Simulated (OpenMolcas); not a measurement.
# A workflow on Si2NH5F (SMILES N[Si](F)[SiH3]), part 4 of 4

OpenMolcas 26.06. The steps go on from the part before.

### Step 6. The energy along one coordinate at MC-PDFT[tPBE](3,3)/ANO-R1 (sfX2C, RICD fitting) (run 5)

step5.input

```
>>> COPY $CurrDir/step2.RasOrb $Project.RasOrb
>>> ForEach K in (1, 2, 3, 4, 5, 6, 7, 8, 9)

&gateway
 coord=$CurrDir/point$K.xyz
 basis=ANO-R1
 group=NoSym
 ricd

&seward

&rasscf
 fileorb=$Project.RasOrb
 spin=2
 nactel=3 0 0
 inactive=23
 ras2=3
 orblisting=Nothing

&mcpdft
 ksdft=T:PBE
>>> EndDo
```

The run is started by

```
$ export MOLCAS_MEM=1860
$ pymolcas step5.input > step5.log
```

The log of the run:

```text
--- Start Module: gateway ---

                                              &GATEWAY

                       available to each process: 1.9 GB of memory, 1 thread

++    Symmetry information:
      ---------------------

                    Character Table for C1

                             E
                    a        1  x, y, xy, Rz, z, xz, Ry, yz, Rx, I
--

++    Basis set information:
      ----------------------

      Basis set label: N.ANO-R...3S2P1D.

      Electronic valence basis set:
      ------------------
      Associated Effective Charge   7.000000 au
      Associated Actual Charge      7.000000 au
      Nuclear Model: Finite nucleus - Gaussian distribution
        Gaussian exponent, Xi/bohr**(-2):  6.28656E+08

      Shell  nPrim  nBasis  Cartesian Spherical Contaminant
         s      13       3        X
         p       8       2        X
         d       4       1                 X

      Basis set label: SI.ANO-R...4S3P1D.

      Electronic valence basis set:
      ------------------
      Associated Effective Charge  14.000000 au
      Associated Actual Charge     14.000000 au
      Nuclear Model: Finite nucleus - Gaussian distribution
        Gaussian exponent, Xi/bohr**(-2):  4.34677E+08

      Shell  nPrim  nBasis  Cartesian Spherical Contaminant
         s      16       4        X
         p      11       3        X
         d       7       1                 X

      Basis set label: F.ANO-R...3S2P1D.

      Electronic valence basis set:
      ------------------
      Associated Effective Charge   9.000000 au
      Associated Actual Charge      9.000000 au
      Nuclear Model: Finite nucleus - Gaussian distribution
        Gaussian exponent, Xi/bohr**(-2):  5.35469E+08

      Shell  nPrim  nBasis  Cartesian Spherical Contaminant
         s      13       3        X
         p       8       2        X
         d       4       1                 X

      Basis set label: SI.ANO-R...4S3P1D.

      Electronic valence basis set:
      ------------------
      Associated Effective Charge  14.000000 au
      Associated Actual Charge     14.000000 au
      Nuclear Model: Finite nucleus - Gaussian distribution
        Gaussian exponent, Xi/bohr**(-2):  4.34677E+08

      Shell  nPrim  nBasis  Cartesian Spherical Contaminant
         s      16       4        X
         p      11       3        X
         d       7       1                 X

      Basis set label: H.ANO-R...2S1P.

      Electronic valence basis set:
      ------------------
      Associated Effective Charge   1.000000 au
      Associated Actual Charge      1.000000 au
      Nuclear Model: Finite nucleus - Gaussian distribution
        Gaussian exponent, Xi/bohr**(-2):  2.12482E+09

      Shell  nPrim  nBasis  Cartesian Spherical Contaminant
         s       7       2        X
         p       4       1        X
--

++    Molecular structure info:
      -------------------------

                    ************************************************
                    **** Cartesian Coordinates / bohr, angstrom ****
                    ************************************************

     Center  Label                x              y              z                     x              y              z
        1      N1              -1.821847       2.273794      -1.271865             -0.964080       1.203240      -0.673042
        2      SI2             -1.602299      -0.609248      -1.092451             -0.847900      -0.322400      -0.578100
        3      F3              -0.936359      -1.909946      -3.774161             -0.495500      -1.010700      -1.997200
[... 5 lines of this table left out ...]
        9      H9               0.595264      -1.124009       4.413644              0.315000      -0.594800       2.335600

                    ***************************************
                    *    InterNuclear Distances / bohr    *
                    ***************************************

               1 N1            2 SI2           3 F3            4 SI4           5 H5            6 H6
    1 N1       0.000000
    2 SI2      2.896950        0.000000
    3 F3       4.954721        3.053991        0.000000
    4 SI4      6.048865        4.433015        6.139737        0.000000
[... 4 lines of this table left out ...]
    9 H9       7.050710        5.950743        8.366823        2.808873        8.729574        7.131823

               7 H7            8 H8            9 H9
    7 H7       0.000000
    8 H8       4.578874        0.000000
    9 H9       4.579378        4.568138        0.000000

                    *******************************************
                    *    InterNuclear Distances / angstrom    *
                    *******************************************

               1 N1            2 SI2           3 F3            4 SI4           5 H5            6 H6
    1 N1       0.000000
    2 SI2      1.533000        0.000000
    3 F3       2.621925        1.616103        0.000000
    4 SI4      3.200922        2.345851        3.249009        0.000000
[... 4 lines of this table left out ...]
    9 H9       3.731075        3.148998        4.427532        1.486392        4.619491        3.773998

               7 H7            8 H8            9 H9
    7 H7       0.000000
    8 H8       2.423036        0.000000
    9 H9       2.423302        2.417354        0.000000

[... 148 lines left out ...]
      Convergence after 20 iterations
[... 12 lines left out ...]
      conf/sym  111     Coeff  Weight
[... 14 lines left out ...]
      RASSCF energy for state  1                   -736.09490101
[... 42 lines left out ...]
      Dipole Moment (debye):
[... 132 lines left out ...]
      Wave function energy weight                0.00
[... 277 lines left out ...]
      Nuclear repulsion energy =  214.49197948
[... 88 lines left out ...]
      printout of CI-coefficients larger than  0.05 for root  1
[... 9 lines left out ...]
      *                                                    Final results                                                     *
[... 19 lines left out ...]
::    RASSCF root number  1 Total energy:   -736.11944924
[... 106 lines left out ...]
      Spin density orbitals for root   1 are written to the SPDORB.1 file
[... 117 lines left out ...]
      Total MCPDFT energy for state   1                                  -737.51956720
[... 293 lines left out ...]
      Convergence after 17 iterations
[... 12 lines left out ...]
      conf/sym  111     Coeff  Weight
[... 14 lines left out ...]
      RASSCF energy for state  1                   -736.10923652
[... 42 lines left out ...]
      Dipole Moment (debye):
[... 131 lines left out ...]
      Wave function energy weight                0.00
[... 277 lines left out ...]
      Nuclear repulsion energy =  203.82584617
[... 88 lines left out ...]
      printout of CI-coefficients larger than  0.05 for root  1
[... 9 lines left out ...]
      *                                                    Final results                                                     *
[... 19 lines left out ...]
::    RASSCF root number  1 Total energy:   -736.07081938
[... 105 lines left out ...]
      Spin density orbitals for root   1 are written to the SPDORB.1 file
[... 117 lines left out ...]
      Total MCPDFT energy for state   1                                  -737.47015644
[... 293 lines left out ...]
      Convergence after 18 iterations
[... 12 lines left out ...]
      conf/sym  111     Coeff  Weight
[... 16 lines left out ...]
      RASSCF energy for state  1                   -736.01543959
[... 42 lines left out ...]
      Dipole Moment (debye):
[... 131 lines left out ...]
      Wave function energy weight                0.00
[... 277 lines left out ...]
      Nuclear repulsion energy =  190.94983946
[... 88 lines left out ...]
      printout of CI-coefficients larger than  0.05 for root  1
[... 9 lines left out ...]
      *                                                    Final results                                                     *
[... 19 lines left out ...]
::    RASSCF root number  1 Total energy:   -736.00331119
[... 105 lines left out ...]
      Spin density orbitals for root   1 are written to the SPDORB.1 file
[... 117 lines left out ...]
      Total MCPDFT energy for state   1                                  -737.38266332
[... 293 lines left out ...]
      Convergence after 17 iterations
[... 12 lines left out ...]
      conf/sym  111     Coeff  Weight
[... 14 lines left out ...]
      RASSCF energy for state  1                   -736.00865113
[... 42 lines left out ...]
      Dipole Moment (debye):
[... 126 lines left out ...]
      Wave function energy weight                0.00
[... 277 lines left out ...]
      Nuclear repulsion energy =  178.83721287
[... 88 lines left out ...]
      printout of CI-coefficients larger than  0.05 for root  1
[... 9 lines left out ...]
      *                                                    Final results                                                     *
[... 19 lines left out ...]
::    RASSCF root number  1 Total energy:   -736.01034697
[... 100 lines left out ...]
      Spin density orbitals for root   1 are written to the SPDORB.1 file
[... 117 lines left out ...]
      Total MCPDFT energy for state   1                                  -737.38245446
[... 293 lines left out ...]
      Convergence after 13 iterations
[... 12 lines left out ...]
      conf/sym  111     Coeff  Weight
[... 14 lines left out ...]
      RASSCF energy for state  1                   -736.01029750
[... 42 lines left out ...]
      Dipole Moment (debye):
[... 41 lines left out ...]
      Total       -0.6898   0.5438  -0.4711   0.1406   0.3461   0.3439  -0.0734  -0.0711  -0.0690
--

      Natural Bond Order analysis for root number:  1

++    Natural Bond Order analysis
      ---------------------------
      Based on LoProp computed density
      -------------------------------------------------------------------------------------
      Atom A       Atom B       Bond Order | Atom A       Atom B       Bond Order
        SI2          SI4            0.791  |   SI4          H8             0.788
        SI4          H7             0.790  |   SI4          H9             0.791
      -------------------------------------------------------------------------------------
      NBO located      6.319 electrons involved in    4 bonds.
      NBO located      0.998 non-bonded electrons on atom N1
      NBO located      1.019 non-bonded electrons on atom SI2
      NBO located      0.998 non-bonded electrons on atom SI2
      NBO located      1.000 non-bonded electrons on atom SI2
      NBO located      0.999 non-bonded electrons on atom SI2
      NBO located      1.000 non-bonded electrons on atom SI2
      NBO located      1.000 non-bonded electrons on atom F3
      NBO located      0.990 non-bonded electrons on atom F3
      The remaining   12.811 electrons are to be considered as diffuse
--

--

      Average orbitals are written to the RASORB file
      Natural orbitals for root   1 are written to the RASORB.1 file
      Spin density orbitals for root   1 are written to the SPDORB.1 file

--- Stop Module: rasscf /rc=_RC_ALL_IS_WELL_ ---
--- Module rasscf spent 4 seconds ---

--- Start Module: mcpdft ---

                                              &MCPDFT

                       available to each process: 1.9 GB of memory, 1 thread

 ###############################################################################
 ###    WARNING: Deprecation warning: KSDF should be replaced                ###
 ###    with FUNC keyword                                                    ###
 ###############################################################################

++    Wave function specifications:
      -----------------------------

      Number of closed shell electrons          46
      Number of electrons in active shells       3
      Max number of holes in RAS1 space          0
      Max nr of electrons in RAS3 space          0
      Number of inactive orbitals               23
      Number of active orbitals                  3
      Number of secondary orbitals              63
      Spin quantum number                      0.5
      State symmetry                             1
      Number of CSFs                             8
      Number of RASSCF root(s) available         1
--

++    Orbital specifications:
      -----------------------

      Symmetry species                           1
                                                 a
      Frozen orbitals                            0
      Inactive orbitals                         23
      Active orbitals                            3
      RAS1 orbitals                              0
      RAS2 orbitals                              3
      RAS3 orbitals                              0
      Secondary orbitals                        63
      Deleted orbitals                           0
      Number of basis functions                 89
--

++    MCPDFT specifications:
      ----------------------

      Cholesky decomposition                     On
      Type of calculation                        MC-PDFT
      On-Top Functional                          T:PBE
      Exchange scaling factor                    1.00
      Correlation scaling factor                 1.00
      Wave function energy weight                0.00
--

      Numerical integration parameters
      --------------------------------
      Radial quadrature type:                         MHL
      Size of radial grid:                            75
      Lebedev angular grid:                           29
      Angular grid pruned with the crowding factor:  3.00E+00
                                 and fading factor:  6.00E+00
      Screening threshold for integral computation:   1.00E-11
      Radial quadrature accuracy:                     1.00E-25
      Maximum batch size:                             128
      AO values are stored on disk

++    DFT functional specifications:
      ------------------------------
      Using Libxc version: 6.2.2
      Please cite the following reference:
      S. Lehtola, C. Steigemann, M. J.T. Oliveira, and M. A.L. Marques.,  SoftwareX 7, 1–5 (2018) doi:10.1016/j.softx.2017.11.002

      * Perdew, Burke & Ernzerhof
        - J. P. Perdew, K. Burke, and M. Ernzerhof.,  Phys. Rev. Lett. 77, 3865 (1996) doi:10.1103/PhysRevLett.77.3865
        - J. P. Perdew, K. Burke, and M. Ernzerhof.,  Phys. Rev. Lett. 78, 1396 (1997) doi:10.1103/PhysRevLett.78.1396
      * Perdew, Burke & Ernzerhof
        - J. P. Perdew, K. Burke, and M. Ernzerhof.,  Phys. Rev. Lett. 77, 3865 (1996) doi:10.1103/PhysRevLett.77.3865
        - J. P. Perdew, K. Burke, and M. Ernzerhof.,  Phys. Rev. Lett. 78, 1396 (1997) doi:10.1103/PhysRevLett.78.1396
--
   File JOBOLD not found -- use JOBIPH.
      The MO-coefficients are taken from the file:
      JOBIPH
 Reference MC-SCF energies taken from JOBIPH

++    MC-PDFT RESULTS, STATE 0001
      ---------------------------

      MCSCF reference energy                                             -736.01029750

      Integrated total density:                                                 49.000
      Integrated alpha density before functional transformation:                25.000
      Integrated  beta density before functional transformation:                24.000
      Integrated alpha density  after functional transformation:                25.516
      Integrated  beta density  after functional transformation:                23.484
      Integrated alpha tau     before functional transformation:                 0.000
      Integrated  beta tau     before functional transformation:                 0.000
      Integrated alpha tau      after functional transformation:                 0.000
      Integrated  beta tau      after functional transformation:                 0.000
      NOTE:
      Densities after transformation are intermediate quantities
      and should not be interpreted as real spin densities

      Exchange energy scaling factor                                          1.000000
      Correlation energy scaling factor                                       1.000000

      Integrated alpha exchange energy                                      -30.018447
      Integrated beta  exchange energy                                      -29.099029
      Integrated  correlation   energy                                       -1.696064

      Nuclear Repulsion energy                                            172.23864121
      CASSCF contribution energy                                         -676.56836046
      On-top energy                                                       -60.81354003

      Total MCPDFT energy for state   1                                  -737.38190049
--

::    MCPDFT root number  1 Total energy:   -737.38190049

--- Stop Module: mcpdft /rc=_RC_ALL_IS_WELL_ ---
--- Module mcpdft spent 1 second ---

>>> END FOREACH

.##################.
.# Happy landing! #.
.##################.

    Timing: Wall=123.80 User=115.57 System=7.06
```

It took 2.1 min on 1 thread of Intel Xeon Platinum 8259CL at 2.50GHz (Skylake/Cascade Lake), shared host; peak memory 0.088 GiB.

The scan, from its lowest point:

```tsv
Si2–N1 (Å)	energy (kJ/mol)
1.533	63.3
1.703	0.0
1.874	27.6
2.129	129.7
2.470	279.1
2.896	359.4
3.407	359.2
4.088	360.0
5.110	361.4
```

### Step 7. What came out

What follows sums up all 4 parts.

```
                                                   quantity          value
                           run 1, ROHF/ANO-R0: total energy  -735.29984 Eh
                          run 1, ROHF/ANO-R0: dipole moment         3.27 D
                    run 2, CASSCF(3,3)/ANO-R1: total energy  -736.11946 Eh
  run 2, CASSCF(3,3)/ANO-R1: dipole moment (CASSCF density)         2.20 D
       run 3, CASPT2(3,3)/ANO-R1: lowest energy of the scan  -736.64687 Eh
    run 4, SC-NEVPT2(3,3)/ANO-R1: lowest energy of the scan  -736.64167 Eh
run 5, MC-PDFT[tPBE](3,3)/ANO-R1: lowest energy of the scan  -737.51957 Eh
```

What this shows: Mulliken charges (run 1, ROHF/ANO-R0) run from -0.79 on N1 to +0.78 on Si2. Mulliken charges (run 2, CASSCF(3,3)/ANO-R1) run from -0.52 on N1 to +0.57 on Si2. The run (run 3, CASPT2(3,3)/ANO-R1) may have ended on a state above the lowest. The run (run 4, SC-NEVPT2(3,3)/ANO-R1) may have ended on a state above the lowest. The run (run 5, MC-PDFT[tPBE](3,3)/ANO-R1) may have ended on a state above the lowest.
